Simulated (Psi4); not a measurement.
**PbO (SMILES [O][Pb]), step by step**

Wanted: a structure relaxation (M06-2X/def2-TZVP), then the harmonic vibrations of PbO. 

Program for the calculation: Psi4 1.11.

**What was measured.**

From Huber and Herzberg, Constants of Diatomic Molecules, for the gas: bond length 1.92181 Å; harmonic wavenumber 721 cm⁻¹.

How close the calculation comes is told below.

## (1) The molecule

PbO: 2 atoms, total charge 0, spin state singlet. SMILES: `[O][Pb]`. The bond length is the measured one. The run starts from this shape.

Bond lengths: O1–Pb2 1.922 Å.

## (2) A structure relaxation at M06-2X/def2-TZVP (density fitting, core potential) (run 1)

opb.xyz

```xyz
2
OPb
O      0.000000     0.000000     0.000000
Pb     0.000000     0.000000     1.921813
```

calc.py

```python
import psi4

psi4.set_memory('1600 MB')
psi4.set_num_threads(1)
psi4.core.set_output_file('run.log', False)

with open('opb.xyz') as f:
    atoms = ''.join(f.readlines()[2:])
geom = psi4.geometry('0 1\n' + atoms + '')

psi4.set_options({
    'geom_maxiter': 60,
})

e = psi4.optimize('m06-2x/def2-TZVP')
print(f'm06-2x/def2-TZVP energy: {e:.10f} Eh')
print(geom.to_string(dtype='xyz', units='Angstrom'))
```

Launch:

```console
python calc.py
```

run.log:

```text
[...]
    !!!  WARNING: ECP capability is in beta. Please check occupations closely.  !!!
[...]
  Running in c2v symmetry.
[...]
  Nuclear repulsion =   48.462149583710804
[...]
  Multiplicity = 1
[...]
  Nalpha       = 15
  Nbeta        = 15
[...]
    Number of basis functions: 81
[...]
 WARNING: Atomic UHF is not converging! Try casting from a smaller basis or call Rob at CCMST.
   -------------------------
[...]
   @DF-RKS iter   1:  -267.49008164212057   -1.25956e+00   2.22098e-02 ADIIS/DIIS
[...]
    !!!  WARNING: ECP capability is in beta. Please check occupations closely.  !!!
[...]
   @DF-RKS iter   8:  -267.94525780160274   -7.95808e-13   4.17058e-09 DIIS
[...]
    Orbital Energies [Eh]
    ---------------------
    Doubly Occupied:
       1A1   -19.566839     2A1    -5.710214     1B2    -3.516800
       1B1    -3.516800     3A1    -3.501322     4A1    -1.035754
       5A1    -0.965753     1A2    -0.965753     2B1    -0.953645
       2B2    -0.953645     6A1    -0.883654     7A1    -0.528345
       3B1    -0.316939     3B2    -0.316939     8A1    -0.311928
[...]
  @DF-RKS Final Energy:  -267.94525780160274
   => Energetics <=
    Nuclear Repulsion Energy =             49.1483738412062507
    One-Electron Energy =                -538.3545071431016140
    Two-Electron Energy =                 233.2015112737150559
    DFT Exchange-Correlation Energy =     -11.9406357734224731
    Empirical Dispersion Energy =           0.0000000000000000
    VV10 Nonlocal Energy =                  0.0000000000000000
    Total Energy =                       -267.9452578016027360
[...]
 Multipole Moments:
 ------------------------------------------------------------------------------------
     Multipole            Electronic (a.u.)      Nuclear  (a.u.)        Total (a.u.)
 ------------------------------------------------------------------------------------
 L = 1.  Multiply by 2.5417464519 to convert [e a0] to [Debye]
 Dipole X            :          0.0000000            0.0000000            0.0000000
 Dipole Y            :          0.0000000            0.0000000            0.0000000
 Dipole Z            :         23.0147643          -20.9758547            2.0389095
 Magnitude           :                                                    2.0389095
[...]
  -Total Gradient:
     Atom            X                  Y                   Z
    ------   -----------------  -----------------  -----------------
       1        0.000000000000     0.000000000000     0.000543216194
       2        0.000000000000    -0.000000000000     0.000417412897
[...]
    Final optimized geometry and variables:
    Molecular point group: c2v
    Full point group: C_inf_v
    Geometry (in Angstrom), charge = 0, multiplicity = 1:
    O            0.000000000000     0.000000000000    -1.759650197236
    PB           0.000000000000     0.000000000000     0.135329876343
[...]
```

On the terminal:

```text
Some dependencies such as QCElemental have not yet finished migration to pydantic v2. If issues are encountered please downgrade pydantic or upgrade QCElemental as appropriate
	Energy ratio indicates iffy step.
	Intrafrag trust radius decreased to  0.125.
	Energy ratio indicates iffy step.
	Intrafrag trust radius decreased to 0.0938.
Optimizer: Optimization complete!
m06-2x/def2-TZVP energy: -267.9452578016 Eh
2
0 1 OPb
O                     0.000000000000     0.000000000000    -1.759650197236
Pb                    0.000000000000     0.000000000000     0.135329876343
```

Run time: 23 s. Hardware: 1 thread of Intel Xeon Platinum 8259CL at 2.50GHz (Skylake/Cascade Lake), shared host; peak memory 0.5 GiB.

Step by step:

| step | energy from the first frame kept (eV) | largest force (eV/Å) |
| --- | --- | --- |
| 0 | 0.0000 | 0.9233 |
| 1 | -0.0012 | 0.9173 |
| 2 | -0.0119 | 0.0743 |
| 3 | -0.0119 | 0.0279 |

After the run. Bond lengths: O1–Pb2 1.895 Å.

## (3) The harmonic vibrations at M06-2X/def2-TZVP (density fitting, core potential) (run 2)

opb.dat

```
memory 1.6 GB

molecule molecule1 {
  O      0.000000     0.000000     0.024917
  Pb     0.000000     0.000000     1.919897
}

set {
  basis def2-TZVP
  t 400.0
  rotational_symmetry_number 1
}

e = frequencies('m06-2x')
```

Launch:

```console
psi4 -i opb.dat -o opb.out -n 1
```

opb.out, shortened:

```text
[...]
    !!!  WARNING: ECP capability is in beta. Please check occupations closely.  !!!
[...]
  Running in c2v symmetry.
[...]
  Nuclear repulsion =   49.148375749569922
[...]
  Multiplicity = 1
[...]
  Nalpha       = 15
  Nbeta        = 15
[...]
    Number of basis functions: 81
[...]
   @DF-RKS iter   1:  -267.46285267363436   -1.30324e+00   2.30443e-02 DIIS/ADIIS
[...]
  Running in cs symmetry.
[...]
   @DF-RKS iter  13:  -267.94525780184279   -7.50333e-12   6.35612e-09 DIIS
[...]
  @DF-RKS Final Energy:  -267.94525780184279
   => Energetics <=
    Nuclear Repulsion Energy =             49.1483725239846763
    One-Electron Energy =                -538.3545059548480367
    Two-Electron Energy =                 233.2015114956719231
    DFT Exchange-Correlation Energy =     -11.9406358666513697
    Empirical Dispersion Energy =           0.0000000000000000
    VV10 Nonlocal Energy =                  0.0000000000000000
    Total Energy =                       -267.9452578018427857
[...]
 Multipole Moments:
 ------------------------------------------------------------------------------------
     Multipole            Electronic (a.u.)      Nuclear  (a.u.)        Total (a.u.)
 ------------------------------------------------------------------------------------
 L = 1.  Multiply by 2.5417464519 to convert [e a0] to [Debye]
 Dipole X            :          0.0000000            0.0000000            0.0000000
 Dipole Y            :          0.0083386           -0.0075995            0.0007391
 Dipole Z            :         23.0147638          -20.9758539            2.0389099
 Magnitude           :                                                    2.0389100
[...]
  -Total Gradient:
     Atom            X                  Y                   Z
    ------   -----------------  -----------------  -----------------
       1        0.000000000000     0.000000187204     0.000543189125
       2        0.000000000000     0.000000160734     0.000417439271
[...]
  ==> Harmonic Vibrational Analysis <==
[...]
  Freq [cm^-1]                 815.6307
[...]
  IR activ [km/mol]            123.9296
[...]
  Total E_0, Enthalpy at 0 [K]                                                         -267.94339966 [Eh]
[...]
  Total H, Enthalpy at  400.00 [K]                                                     -267.93875733 [Eh]
[...]
  Total G, Gibbs energy at  400.00 [K]                                                 -267.97667041 [Eh]
[...]
```

Wall time 35 s (1 thread of Intel Xeon Platinum 8259CL at 2.50GHz (Skylake/Cascade Lake), shared host); peak memory 0.49 GiB.

## (4) Results

```
                                                                       quantity             value
                               run 1, M06-2X/def2-TZVP: total energy at the end     -267.94526 Eh
                                         run 1, M06-2X/def2-TZVP: dipole moment            5.18 D
                                           run 1, M06-2X/def2-TZVP: HOMO energy          -8.49 eV
                                           run 1, M06-2X/def2-TZVP: LUMO energy          -1.35 eV
                                         run 1, M06-2X/def2-TZVP: HOMO–LUMO gap           7.14 eV
                                           run 1, M06-2X/def2-TZVP: bond length           1.895 Å
                                   run 2, M06-2X/def2-TZVP: harmonic wavenumber          816 cm⁻¹
                                     run 2, M06-2X/def2-TZVP: zero-point energy        4.9 kJ/mol
run 2, M06-2X/def2-TZVP: ideal-gas entropy at 400 K (symmetry number 1 as used)  59.5 cal/(mol K)
```

What this shows: The optimisation (run 1, M06-2X/def2-TZVP) took 4 steps and changed the energy by -0.012 eV. The one mode (run 2, M06-2X/def2-TZVP) is real, so the shape is a minimum at this level. Experiment gives 721 cm⁻¹ for the harmonic wavenumber (Huber and Herzberg, Constants of Diatomic Molecules), so the computed value is 95 cm⁻¹ (13 %) too high.
